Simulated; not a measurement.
# BeBr+ (triplet): wave-function methods side by side at distance Br1–Be2 = 3.625 Å, cc-pVDZ

Aim: climb from Hartree-Fock through coupled cluster and multireference methods for BeBr+ (triplet) at one geometry and basis, and see what each rung misses.

Method: cc-pVDZ, core rule «outside noble gas», up to 15 orbitals frozen; program: unnamed code, Gaussian basis.

Plan: UHF; CCSD(T) on ROHF; CCSD(T) on UHF; BCCD(T) on ROHF; CISD; CCSDT(Q) on ROHF; CCSDT(Q) on UHF; CASSCF and MRCISD+Q, 4 electrons in 4 orbitals; CASSCF and NEVPT2, 4 electrons in 4 orbitals.

39 further runs of the same task are left out: 22 for a known fault of the program, 13 that didn't finish, 4 set aside as unsound or not needed.

### Step 1. What is computed

The geometry derives from a PBE0/def2-TZVP stationary point (not a proven minimum). One bond is set to the value named and the two fragments are kept rigid. No spin-orbit coupling is included. The filled d shell of Br may be among the frozen orbitals whatever the setting's name suggests; the logs give the count.

2 atoms, charge 1, spin multiplicity 3.

Atoms are counted from 1 here; the program's logs count them from 0.

No contacts short enough for the rule that draws bonds.

As a file:

```
atom   x (Å)   y (Å)   z (Å)
 Br1  0.0000  0.0000  0.0000
 Be2  0.0000  0.0000  3.6250
```

In the tables R marks a restricted open-shell determinant and U an unrestricted one; 'pair' is the active space of 4 electrons in 4 orbitals; energies count from the table's Hartree-Fock row.

### Step 2. UHF

Contents of in.yaml:

```yaml
crystal:
  periodic: [false, false, false]
  atoms:
    - {symbol: Br, position_ang: [0.000000, 0.000000, 0.000000]}
    - {symbol: Be, position_ang: [0.000000, 0.000000, 3.625000]}
basis:
  gaussian: {orbitals: cc-pVDZ}
total_charge: 1
magnetization: {spin_polarized: true, initial_magnetization: 2}
hamiltonian: {xc: hf}
output: {orbitals: {seedname: orbitals}}
```

Started as:

```
$ dft run in.yaml --threads 1 --pin off --events-out ev --progress --plain --max-ram 2393MiB
```

Log:

```text
Functional definition: HF
  name "HF"
  cite "Fock, Z. Phys. 61, 126 (1930) doi:10.1007/BF01340294"
  parent pbe
  exchange = exact_x
  correlation = 0
445 factors; integrals over basis functions are off by at most 4.3e-4 eV
mean field evaluation 1: about -70385.5885 eV, gradient 1.1e1 eV
mean field evaluation 2: about -70385.5940 eV, gradient 1.0e1 eV
mean field evaluation 4: about -70386.4243 eV, gradient 8.7e-1 eV
mean field evaluation 8: about -70386.4452 eV, gradient 2.9e-2 eV
mean field evaluation 16: about -70386.1340 eV, gradient 3.9e0 eV
mean field evaluation 32: about -70386.1358 eV, gradient 3.9e0 eV
mean field -70386.44521028 eV, -2586.6541518316 hartree, gradient 1.1e-5 eV, S^2 2.006396; 2 other end points of the search recorded, 0 dependent functions left out
reference -70386.44521028 eV, -2586.6541518316 hartree; 20, 18 occupied and 21, 23 virtual orbitals, 445 factors
Total energy: -70386.44521028 eV, -2586.6541518316 hartree
```

It took 2 s on 1 thread of AMD EPYC, shared host.

From the report: ⟨S²⟩ of the determinant 2.006 (pure triplet: 2.00).

### Step 3. CCSD(T) on ROHF

Contents of in.yaml:

```yaml
crystal:
  periodic: [false, false, false]
  atoms:
    - {symbol: Br, position_ang: [0.000000, 0.000000, 0.000000]}
    - {symbol: Be, position_ang: [0.000000, 0.000000, 3.625000]}
basis:
  gaussian: {orbitals: cc-pVDZ}
total_charge: 1
magnetization: {spin_polarized: false, initial_magnetization: 2}
correlation: {method: ccsd_t, electrons: outside_noble_gas}
output: {forces: true}
```

Same command.

Log (excerpt; [...] marks lines left out):

```text
Functional definition: HF
  name "HF"
  cite "Fock, Z. Phys. 61, 126 (1930) doi:10.1007/BF01340294"
  parent pbe
[...]
445 factors; integrals over basis functions are off by at most 4.3e-4 eV
[...]
mean field -70386.34707877 eV, -2586.6505455653 hartree, gradient 9.6e-7 eV, S^2 2.000000; 12 other end points of the search recorded, 0 dependent functions left out
[...]
determinant -70386.34707877 eV, -2586.6505455653 hartree, with singles and doubles -70389.41120580 eV, -2586.7631501565 hartree
determinant -70385.95980789 eV, -2586.6363136229 hartree, with singles and doubles -70388.99326107 eV, -2586.7477909712 hartree
determinant -70383.34056398 eV, -2586.5400581846 hartree, with singles and doubles -70387.06845456 eV, -2586.6770556367 hartree
determinant -70383.10001014 eV, -2586.5312179940 hartree, with singles and doubles -70386.99203492 eV, -2586.6742472664 hartree
[...]
determinant -70385.95980789 eV, -2586.6363136229 hartree, with singles and doubles -70388.99516254 eV, -2586.7478608488 hartree
15 core orbitals not correlated: weight in the atoms' cores, before any rotation towards them, 1.000 or more for the frozen orbitals, at most 0.000 for the correlated occupied ones
reference -70386.34707877 eV, -2586.6505455653 hartree; 5, 3 occupied and 21, 23 virtual orbitals, 445 factors
second order -2.61631514 eV of doubles, -0.06669781 eV of singles
cycle   1  -3.07875390 eV  change    1.4e-7 eV  update   2.1e-6
[...]
cycle   5  -3.07875437 eV  change    3.2e-8 eV  update   1.2e-7
perturbative correction -0.03598938 eV, -0.0013225854 hartree
[...]
Total energy: -70389.46182252 eV, -2586.7650102868 hartree
Atom 0 at     0.000000     0.000000     0.000000 Å, force    -0.000000    -0.000000     0.470700 eV/Å
Atom 1 at     0.000000     0.000000     3.625000 Å, force     0.000000     0.000000    -0.470700 eV/Å
Dipole moment:     0.000000    -0.000000     2.764252 e Å
```

Wall time 13 s (1 thread of AMD EPYC, shared host).

From the report: correlation -3.1147 eV; T1 0.021; largest double amplitude 0.05.

### Step 4. CCSD(T) on UHF

in.yaml: that of step 3 with these lines changed.

```diff
@@ -8,3 +8,3 @@
 total_charge: 1
-magnetization: {spin_polarized: false, initial_magnetization: 2}
+magnetization: {spin_polarized: true, initial_magnetization: 2}
 correlation: {method: ccsd_t, electrons: outside_noble_gas}
```

Same command.

Log (excerpt; [...] marks lines left out):

```text
Functional definition: HF
  name "HF"
  cite "Fock, Z. Phys. 61, 126 (1930) doi:10.1007/BF01340294"
  parent pbe
[...]
445 factors; integrals over basis functions are off by at most 4.3e-4 eV
[...]
mean field -70386.44521028 eV, -2586.6541518316 hartree, gradient 8.7e-6 eV, S^2 2.006396; 11 other end points of the search recorded, 0 dependent functions left out
determinant -70386.44521028 eV, -2586.6541518316 hartree, with singles and doubles -70389.41629443 eV, -2586.7633371602 hartree
determinant -70386.05259745 eV, -2586.6397235764 hartree, with singles and doubles -70388.99718198 eV, -2586.7479350619 hartree
determinant -70383.44891754 eV, -2586.5440401043 hartree, with singles and doubles -70387.07576357 eV, -2586.6773242377 hartree
determinant -70386.44521028 eV, -2586.6541518316 hartree, with singles and doubles -70389.43032506 eV, -2586.7638527764 hartree
determinant -70386.05259745 eV, -2586.6397235764 hartree, with singles and doubles -70388.99921947 eV, -2586.7480099383 hartree
15 core orbitals not correlated: weight in the atoms' cores, before any rotation towards them, 1.000 or more for the frozen orbitals, at most 0.000 for the correlated occupied ones
reference -70386.44521028 eV, -2586.6541518316 hartree; 5, 3 occupied and 21, 23 virtual orbitals, 445 factors
second order -2.57398899 eV of doubles, -0.00000000 eV of singles
cycle   1  -2.98511480 eV  change   -1.6e-8 eV  update   1.8e-6
[...]
cycle   4  -2.98511491 eV  change    5.5e-9 eV  update   1.8e-7
perturbative correction -0.03420025 eV, -0.0012568359 hartree
[...]
Total energy: -70389.46452543 eV, -2586.7651096169 hartree
Atom 0 at     0.000000     0.000000     0.000000 Å, force    -0.000000    -0.000000     0.471159 eV/Å
Atom 1 at     0.000000     0.000000     3.625000 Å, force     0.000000    -0.000000    -0.471159 eV/Å
Dipole moment:     0.000000     0.000000     2.763627 e Å
```

Wall time 17 s (1 thread of AMD EPYC, shared host).

From the report: ⟨S²⟩ of the determinant 2.006 (pure triplet: 2.00); correlation -3.0193 eV; T1 0.017; largest double amplitude 0.05.

### Step 5. BCCD(T) on ROHF

Contents of in.yaml:

```yaml
crystal:
  periodic: [false, false, false]
  atoms:
    - {symbol: Br, position_ang: [0.000000, 0.000000, 0.000000]}
    - {symbol: Be, position_ang: [0.000000, 0.000000, 3.625000]}
basis:
  gaussian: {orbitals: cc-pVDZ}
total_charge: 1
magnetization: {spin_polarized: false, initial_magnetization: 2}
correlation: {method: bccd_t, electrons: outside_noble_gas}
```

Same command.

Log (excerpt; [...] marks lines left out):

```text
Functional definition: HF
  name "HF"
  cite "Fock, Z. Phys. 61, 126 (1930) doi:10.1007/BF01340294"
  parent pbe
[...]
445 factors; integrals over basis functions are off by at most 4.3e-4 eV
[...]
mean field -70386.34707877 eV, -2586.6505455653 hartree, gradient 9.6e-7 eV, S^2 2.000000; 12 other end points of the search recorded, 0 dependent functions left out
[...]
determinant -70386.34707877 eV, -2586.6505455653 hartree, with singles and doubles -70389.41120580 eV, -2586.7631501565 hartree
determinant -70385.95980789 eV, -2586.6363136229 hartree, with singles and doubles -70388.99326107 eV, -2586.7477909712 hartree
determinant -70383.34056398 eV, -2586.5400581846 hartree, with singles and doubles -70387.06845456 eV, -2586.6770556367 hartree
determinant -70383.10001014 eV, -2586.5312179940 hartree, with singles and doubles -70386.99203492 eV, -2586.6742472664 hartree
[...]
determinant -70385.95980789 eV, -2586.6363136229 hartree, with singles and doubles -70388.99506074 eV, -2586.7478571079 hartree
determinant -70386.34707877 eV, -2586.6505455653 hartree, with singles and doubles -70389.42583282 eV, -2586.7636876895 hartree
determinant -70385.95980789 eV, -2586.6363136229 hartree, with singles and doubles -70388.99516254 eV, -2586.7478608488 hartree
15 core orbitals not correlated: weight in the atoms' cores, before any rotation towards them, 1.000 or more for the frozen orbitals, at most 0.000 for the correlated occupied ones
reference -70386.34707877 eV, -2586.6505455653 hartree; 5, 3 occupied and 21, 23 virtual orbitals, 445 factors
second order -2.61631514 eV of doubles, -0.06669781 eV of singles
cycle   1  -3.08065418 eV  change   -1.9e-3 eV  update   3.4e-3
[...]
cycle   9  -3.07978835 eV  change   -3.0e-7 eV  update   5.6e-6
perturbative correction -0.03518808 eV, -0.0012931382 hartree
Total energy: -70389.46205520 eV, -2586.7650188377 hartree
```

Wall time 14 s (1 thread of AMD EPYC, shared host).

From the report: correlation -3.1150 eV; largest double amplitude 0.05.

### Step 6. CISD

in.yaml: that of step 5 with these lines changed.

```diff
@@ -9,2 +9,2 @@
 magnetization: {spin_polarized: false, initial_magnetization: 2}
-correlation: {method: bccd_t, electrons: outside_noble_gas}
+correlation: {active_space: {ras: {orbitals: [3, 2, 21], electrons: 8, max_holes: 2, max_particles: 2}, fixed_orbitals: true}}
```

Launched as before.

Log:

```text
Functional definition: HF
  name "HF"
  cite "Fock, Z. Phys. 61, 126 (1930) doi:10.1007/BF01340294"
  parent pbe
  exchange = exact_x
  correlation = 0
445 factors; integrals over basis functions are off by at most 4.3e-4 eV
mean field evaluation 1: about -70385.5269 eV, gradient 1.3e1 eV
mean field evaluation 2: about -70385.5318 eV, gradient 1.3e1 eV
mean field evaluation 4: about -70386.3361 eV, gradient 7.1e-1 eV
mean field evaluation 8: about -70386.3456 eV, gradient 2.1e-1 eV
mean field evaluation 16: about -70385.9040 eV, gradient 3.3e0 eV
mean field evaluation 32: about -70386.3143 eV, gradient 2.9e0 eV
mean field evaluation 64: about -70386.3471 eV, gradient 3.8e-2 eV
mean field evaluation 96: about -70386.3385 eV, gradient 7.9e-1 eV
mean field -70386.34707877 eV, -2586.6505455653 hartree, gradient 9.6e-7 eV, S^2 2.000000; 10 other end points of the search recorded, 0 dependent functions left out
reference -70386.34707877 eV, -2586.6505455653 hartree; 20, 18 occupied and 21, 23 virtual orbitals, 445 factors
state -70389.32705954 eV, -2586.7600578385 hartree
Total energy: -70389.32705954 eV, -2586.7600578385 hartree
```

Wall time 6 s (1 thread of AMD EPYC, shared host).

From the report: 9,568 determinants.

(Continued in part 2 of 2.)
